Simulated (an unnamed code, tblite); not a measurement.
# C12H22O3Zr: a ladder of methods and basis sets

Aim: run the singlet of C12H22O3Zr at one geometry on many levels, and compare frontier levels, spin and run time.

Program: unnamed code, Gaussian basis. Level of theory: as each input shows. These are calculated values, not measurements.

Levels to be run: GFN1-xTB, GFN2-xTB, PBE-D4/def2-TZVP, r2SCAN-D4/def2-TZVP, LC-ωPBE/def2-TZVP, PBE-QIDH/def2-TZVP, B2PLYP/def2-TZVP, PBE-D4/def2-SVP, PBE0-D4/def2-SVP, MP2/def2-SVP, RPA/def2-SVP.

1 further run of the same task is left out (set aside as unsound or not needed).

## 1. The geometry

The singlet was relaxed beforehand with r2SCAN-D4/def2-SVP.

38 atoms, charge 0, spin multiplicity 1.

Bond lengths: Zr1–C2 2.558 Å, Zr1–C4 2.539 Å, Zr1–C5 2.545 Å, Zr1–C6 2.541 Å, Zr1–C7 2.547 Å, Zr1–O15 1.950 Å, Zr1–O23 1.951 Å, Zr1–O31 1.946 Å, C2–C3 1.498 Å, C2–C4 1.427 Å, C2–C7 1.421 Å, C3–H8 1.101 Å, C3–H9 1.104 Å, C3–H10 1.100 Å, C4–C5 1.421 Å, C4–H11 1.092 Å, C5–C6 1.419 Å, C5–H12 1.091 Å and more. Angles: C2–Zr1–C4 32.5°, C2–Zr1–C5 53.9°, C2–Zr1–C6 53.9°, C2–Zr1–C7 32.3°, C2–Zr1–O15 137.1°, C2–Zr1–O23 108.7°, C2–Zr1–O31 87.8°, C4–Zr1–C5 32.5°, C4–Zr1–C6 53.7°, C4–Zr1–C7 53.5°, C4–Zr1–O15 105.6°, C4–Zr1–O23 138.3°, C4–Zr1–O31 90.6°, C5–Zr1–C6 32.4°, C5–Zr1–C7 53.6°, C5–Zr1–O15 85.1°, C5–Zr1–O23 126.8°, C5–Zr1–O31 120.9° and more.

Zr takes a core potential in the def2 sets. No spin-orbit coupling is included.

PBE0-D4/def2-TZVP was run before; its log isn't repeated, and its numbers join the tables.

## 2. GFN1-xTB

Tight binding, by tblite at 300 K electronic temperature and without a spin-polarisation term:

```python
tblite.interface.Calculator('GFN1-xTB', numbers, positions, charge=0, uhf=0).singlepoint()
```

Energy -1440.4479 eV, HOMO -10.67 eV, LUMO -7.59 eV.

## 3. GFN2-xTB

Tight binding, by tblite at 300 K electronic temperature and without a spin-polarisation term:

```python
tblite.interface.Calculator('GFN2-xTB', numbers, positions, charge=0, uhf=0).singlepoint()
```

Energy -1383.7136 eV, HOMO -9.56 eV, LUMO -6.03 eV.

## 4. PBE-D4/def2-TZVP

start.molden holds the orbitals of an earlier run on this state, given as this run's starting guess.

in.yaml

```yaml
crystal:
  periodic: [false, false, false]
  atoms:
    - {symbol: Zr, position_ang: [0.338731, 0.537487, -0.157054]}
    - {symbol: C, position_ang: [-0.414223, -0.433595, 2.086081]}
    - {symbol: C, position_ang: [-1.290149, -1.647924, 2.140265]}
    - {symbol: C, position_ang: [1.012960, -0.417236, 2.096609]}
    - {symbol: C, position_ang: [1.449355, 0.934886, 2.097905]}
    - {symbol: C, position_ang: [0.299342, 1.764800, 2.067064]}
    - {symbol: C, position_ang: [-0.846924, 0.920156, 2.064415]}
    - {symbol: H, position_ang: [-2.251711, -1.477402, 1.632179]}
    - {symbol: H, position_ang: [-1.515346, -1.920395, 3.185770]}
    - {symbol: H, position_ang: [-0.806112, -2.516640, 1.670425]}
    - {symbol: H, position_ang: [1.654467, -1.301207, 2.104399]}
    - {symbol: H, position_ang: [2.485984, 1.275153, 2.094047]}
    - {symbol: H, position_ang: [0.293022, 2.855878, 2.036864]}
    - {symbol: H, position_ang: [-1.886782, 1.252466, 2.041908]}
    - {symbol: O, position_ang: [1.963741, 1.313102, -0.904689]}
    - {symbol: C, position_ang: [3.279740, 1.764147, -0.945589]}
    - {symbol: C, position_ang: [4.269428, 0.610131, -0.955951]}
    - {symbol: H, position_ang: [3.421873, 2.388965, -1.849717]}
    - {symbol: H, position_ang: [3.482702, 2.424460, -0.075385]}
    - {symbol: H, position_ang: [5.307431, 0.977711, -1.000202]}
    - {symbol: H, position_ang: [4.158281, -0.003342, -0.046568]}
    - {symbol: H, position_ang: [4.092166, -0.039857, -1.827226]}
    - {symbol: O, position_ang: [-1.139964, 1.550708, -0.926395]}
    - {symbol: C, position_ang: [-2.406021, 2.126535, -0.964620]}
    - {symbol: C, position_ang: [-3.497033, 1.075512, -1.094063]}
    - {symbol: H, position_ang: [-2.576676, 2.733522, -0.049496]}
    - {symbol: H, position_ang: [-2.460419, 2.830198, -1.819042]}
    - {symbol: H, position_ang: [-4.494992, 1.540954, -1.138906]}
    - {symbol: H, position_ang: [-3.348547, 0.478767, -2.007788]}
    - {symbol: H, position_ang: [-3.475306, 0.386586, -0.233122]}
    - {symbol: O, position_ang: [0.196287, -1.256154, -0.897706]}
    - {symbol: C, position_ang: [0.065648, -2.605410, -1.201129]}
    - {symbol: C, position_ang: [-1.349619, -2.944673, -1.639789]}
    - {symbol: H, position_ang: [0.780622, -2.871826, -2.005853]}
    - {symbol: H, position_ang: [0.345405, -3.224320, -0.321780]}
    - {symbol: H, position_ang: [-1.438787, -4.013520, -1.893519]}
    - {symbol: H, position_ang: [-2.070124, -2.717221, -0.837327]}
    - {symbol: H, position_ang: [-1.628456, -2.351413, -2.525014]}
basis:
  gaussian: {orbitals: def2-TZVP, fitting: {mean_field: def2-universal-jkfit}, initial_orbitals: start.molden}
hamiltonian: {xc: pbe, dispersion: d4}
scf: {omitted_lower_state_checks: [starts]}
output: {forces: true, orbitals: {seedname: orbitals}}
```

Command:

```sh
dft run in.yaml --threads 2 --pin off --events-out ev --progress --plain --max-ram 32768MiB --backend cuda --devices 0, --max-vram 18GiB
```

The program printed, cut to the lines that bear on the results:

```text
Functional definition: PBE
  name "PBE"
  cite "Perdew, Burke & Ernzerhof, Phys. Rev. Lett. 77, 3865 (1996) doi:10.1103/PhysRevLett.77.3865"
  parent pbe
[...]
1782 factors; integrals over basis functions are off by at most 9.1e-1 eV
[...]
mean field -20214.16657913 eV, -742.8569201287 hartree, gradient 2.1e-5 eV, S^2 0.000000; 0 other end points of the search recorded, 0 dependent functions left out
[...]
reference -20214.16666782 eV, -742.8569233883 hartree; 65, 65 occupied and 572, 572 virtual orbitals, 1782 factors
Total energy: -20215.22252648 eV, -742.8957254783 hartree
Atom 0 at     0.338731     0.537487    -0.157054 Å, force     0.012752    -0.017557     0.093301 eV/Å
Atom 1 at    -0.414223    -0.433595     2.086081 Å, force    -0.016847    -0.010657     0.031782 eV/Å
Atom 2 at    -1.290149    -1.647924     2.140265 Å, force    -0.042894    -0.054003     0.027555 eV/Å
Atom 3 at     1.012960    -0.417236     2.096609 Å, force     0.051930    -0.079546     0.042963 eV/Å
Atom 4 at     1.449355     0.934886     2.097905 Å, force     0.125041     0.033630     0.023439 eV/Å
Atom 5 at     0.299342     1.764800     2.067064 Å, force    -0.006543     0.142657     0.054374 eV/Å
Atom 6 at    -0.846924     0.920156     2.064415 Å, force    -0.082976     0.018135     0.022027 eV/Å
Atom 7 at    -2.251711    -1.477402     1.632179 Å, force     0.048353    -0.014440     0.024195 eV/Å
[...]
Atom 22 at    -1.139964     1.550708    -0.926395 Å, force     0.178817    -0.015597    -0.092712 eV/Å
Atom 23 at    -2.406021     2.126535    -0.964620 Å, force    -0.215669     0.233353     0.037499 eV/Å
Atom 24 at    -3.497033     1.075512    -1.094063 Å, force    -0.110128    -0.145392    -0.016848 eV/Å
Atom 25 at    -2.576676     2.733522    -0.049496 Å, force     0.015031    -0.036638    -0.032941 eV/Å
Atom 26 at    -2.460419     2.830198    -1.819042 Å, force     0.012253    -0.030656     0.021118 eV/Å
Atom 27 at    -4.494992     1.540954    -1.138906 Å, force     0.046924    -0.008295     0.000555 eV/Å
Atom 28 at    -3.348547     0.478767    -2.007788 Å, force    -0.014622     0.029693     0.046539 eV/Å
Atom 29 at    -3.475306     0.386586    -0.233122 Å, force    -0.009301     0.043066    -0.046875 eV/Å
Atom 30 at     0.196287    -1.256154    -0.897706 Å, force     0.054710     0.196227    -0.025378 eV/Å
Atom 31 at     0.065648    -2.605410    -1.201129 Å, force     0.102865    -0.328466    -0.019799 eV/Å
Atom 32 at    -1.349619    -2.944673    -1.639789 Å, force    -0.185603    -0.012900    -0.045465 eV/Å
Atom 33 at     0.780622    -2.871826    -2.005853 Å, force    -0.026151     0.023188     0.027712 eV/Å
Atom 34 at     0.345405    -3.224320    -0.321780 Å, force    -0.018046     0.037488    -0.027905 eV/Å
Atom 35 at    -1.438787    -4.013520    -1.893519 Å, force     0.014552     0.048084     0.011431 eV/Å
Atom 36 at    -2.070124    -2.717221    -0.837327 Å, force     0.044753    -0.021912    -0.054812 eV/Å
Atom 37 at    -1.628456    -2.351413    -2.525014 Å, force     0.014224    -0.040694     0.046877 eV/Å
Dipole moment:    -0.055558    -0.130547     0.197479 e Å
Checks for a lower state left out: starts
```

Wall time 14 s (1 × H100 (card shared with other runs) with 2 threads of AMD EPYC 7R13, shared host); peak host memory 1 GiB.

From the report: HOMO -5.52 eV, LUMO -0.72 eV.

## 5. r2SCAN-D4/def2-TZVP

Changes to in.yaml since step 4:

```diff
@@ -43,3 +43,3 @@
   gaussian: {orbitals: def2-TZVP, fitting: {mean_field: def2-universal-jkfit}, initial_orbitals: start.molden}
-hamiltonian: {xc: pbe, dispersion: d4}
+hamiltonian: {xc: r2scan, dispersion: d4}
 scf: {omitted_lower_state_checks: [starts]}
```

Same command.

The program printed, cut to the lines that bear on the results:

```text
Functional definition: r2SCAN
  name "r2SCAN"
  cite "Furness, Kaplan, Ning, Perdew & Sun, J. Phys. Chem. Lett. 11, 8208 (2020) doi:10.1021/acs.jpclett.0c02405"
  cite "Furness, Kaplan, Ning, Perdew & Sun, J. Phys. Chem. Lett. 11, 9248 (2020) doi:10.1021/acs.jpclett.0c03077"
  parent r2scan
[...]
1782 factors; integrals over basis functions are off by at most 9.1e-1 eV
[...]
mean field -20227.93278122 eV, -743.3628187244 hartree, gradient 2.4e-5 eV, S^2 0.000000; 0 other end points of the search recorded, 0 dependent functions left out
[...]
reference -20227.93280647 eV, -743.3628196526 hartree; 65, 65 occupied and 572, 572 virtual orbitals, 1782 factors
Total energy: -20228.26304269 eV, -743.3749556096 hartree
Atom 0 at     0.338731     0.537487    -0.157054 Å, force     0.006353     0.000663    -0.028290 eV/Å
[...]
Atom 29 at    -3.475306     0.386586    -0.233122 Å, force     0.001524     0.185557    -0.215296 eV/Å
Atom 30 at     0.196287    -1.256154    -0.897706 Å, force     0.007846     0.130401    -0.011054 eV/Å
Atom 31 at     0.065648    -2.605410    -1.201129 Å, force     0.199955    -0.415403    -0.021050 eV/Å
Atom 32 at    -1.349619    -2.944673    -1.639789 Å, force    -0.267737    -0.007203    -0.071879 eV/Å
Atom 33 at     0.780622    -2.871826    -2.005853 Å, force    -0.180744     0.097359     0.191899 eV/Å
Atom 34 at     0.345405    -3.224320    -0.321780 Å, force    -0.078072     0.179086    -0.202785 eV/Å
Atom 35 at    -1.438787    -4.013520    -1.893519 Å, force     0.043693     0.272233     0.068755 eV/Å
Atom 36 at    -2.070124    -2.717221    -0.837327 Å, force     0.201535    -0.058939    -0.209181 eV/Å
Atom 37 at    -1.628456    -2.351413    -2.525014 Å, force     0.084509    -0.157754     0.235233 eV/Å
Dipole moment:    -0.057809    -0.135342     0.213811 e Å
Checks for a lower state left out: starts
```

It took 15 s on 1 × H100 (card shared with other runs) with 2 threads of AMD EPYC 7R13, shared host; peak host memory 1.1 GiB.

Report: HOMO -5.73 eV, LUMO -0.55 eV.

## 6. LC-ωPBE/def2-TZVP

Changes to in.yaml since step 5:

```diff
@@ -43,4 +43,4 @@
   gaussian: {orbitals: def2-TZVP, fitting: {mean_field: def2-universal-jkfit}, initial_orbitals: start.molden}
-hamiltonian: {xc: r2scan, dispersion: d4}
+hamiltonian: {xc: {name: LC-wPBE}}
 scf: {omitted_lower_state_checks: [starts]}
-output: {forces: true, orbitals: {seedname: orbitals}}
+output: {orbitals: {seedname: orbitals}}
```

Same command.

The program printed, cut to the lines that bear on the results:

```text
Functional definition: LC-wPBE
  name "LC-wPBE"
  cite "Vydrov & Scuseria, J. Chem. Phys. 125, 234109 (2006) doi:10.1063/1.2409292"
  cite "Heyd & Scuseria, J. Chem. Phys. 120, 7274 (2004) doi:10.1063/1.1668634"
  cite "Ernzerhof & Perdew, J. Chem. Phys. 109, 3313 (1998) doi:10.1063/1.476928"
  cite "Perdew, Burke & Ernzerhof, Phys. Rev. Lett. 77, 3865 (1996) doi:10.1103/PhysRevLett.77.3865"
  parent pbe
[...]
1782 factors; integrals over basis functions are off by at most 9.1e-1 eV
1782 factors; integrals over basis functions are off by at most 1.1e-6 eV
[...]
mean field -20226.34746592 eV, -743.3045594620 hartree, gradient 1.4e-5 eV, S^2 0.000000; 0 other end points of the search recorded, 0 dependent functions left out
reference -20226.34746594 eV, -743.3045594625 hartree; 65, 65 occupied and 572, 572 virtual orbitals, 1782 factors
Total energy: -20226.34746594 eV, -743.3045594625 hartree
Checks for a lower state left out: starts
```

Wall time 17 s (1 × H100 (card shared with other runs) with 2 threads of AMD EPYC 7R13, shared host); peak host memory 0.99 GiB.

HOMO -9.13 eV, LUMO 2.17 eV.

## 7. PBE-QIDH/def2-TZVP

Changes to in.yaml since step 6:

```diff
@@ -43,4 +43,3 @@
   gaussian: {orbitals: def2-TZVP, fitting: {mean_field: def2-universal-jkfit}, initial_orbitals: start.molden}
-hamiltonian: {xc: {name: LC-wPBE}}
+hamiltonian: {xc: {name: PBE-QIDH}}
 scf: {omitted_lower_state_checks: [starts]}
-output: {orbitals: {seedname: orbitals}}
```

Same command.

The program printed, cut to the lines that bear on the results:

```text
Functional definition: PBE-QIDH
  name "PBE-QIDH"
  cite "Brémond, Sancho-García, Pérez-Jiménez & Adamo, J. Chem. Phys. 141, 031101 (2014) doi:10.1063/1.4890314"
  cite "Perdew, Burke & Ernzerhof, Phys. Rev. Lett. 77, 3865 (1996) doi:10.1103/PhysRevLett.77.3865"
[...]
1782 factors; integrals over basis functions are off by at most 9.1e-1 eV
[...]
mean field -20179.44891499 eV, -741.5810695040 hartree, gradient 2.6e-6 eV, S^2 0.000000; 0 other end points of the search recorded, 0 dependent functions left out
15 core orbitals not correlated: weight in the atoms' cores, before any rotation towards them, 1.000 or more for the frozen orbitals, at most 0.000 for the correlated occupied ones
reference -20179.44894028 eV, -741.5810704335 hartree; 50, 50 occupied and 572, 572 virtual orbitals, 1782 factors
second order -93.04767690 eV of doubles, -0.00000000 eV of singles
Total energy: -20210.46483258 eV, -742.7208834521 hartree
Checks for a lower state left out: starts
```

It took 22 s on 1 × H100 (card shared with other runs) with 2 threads of AMD EPYC 7R13, shared host; peak host memory 3 GiB.

(Part 1 of 2 ends here.)
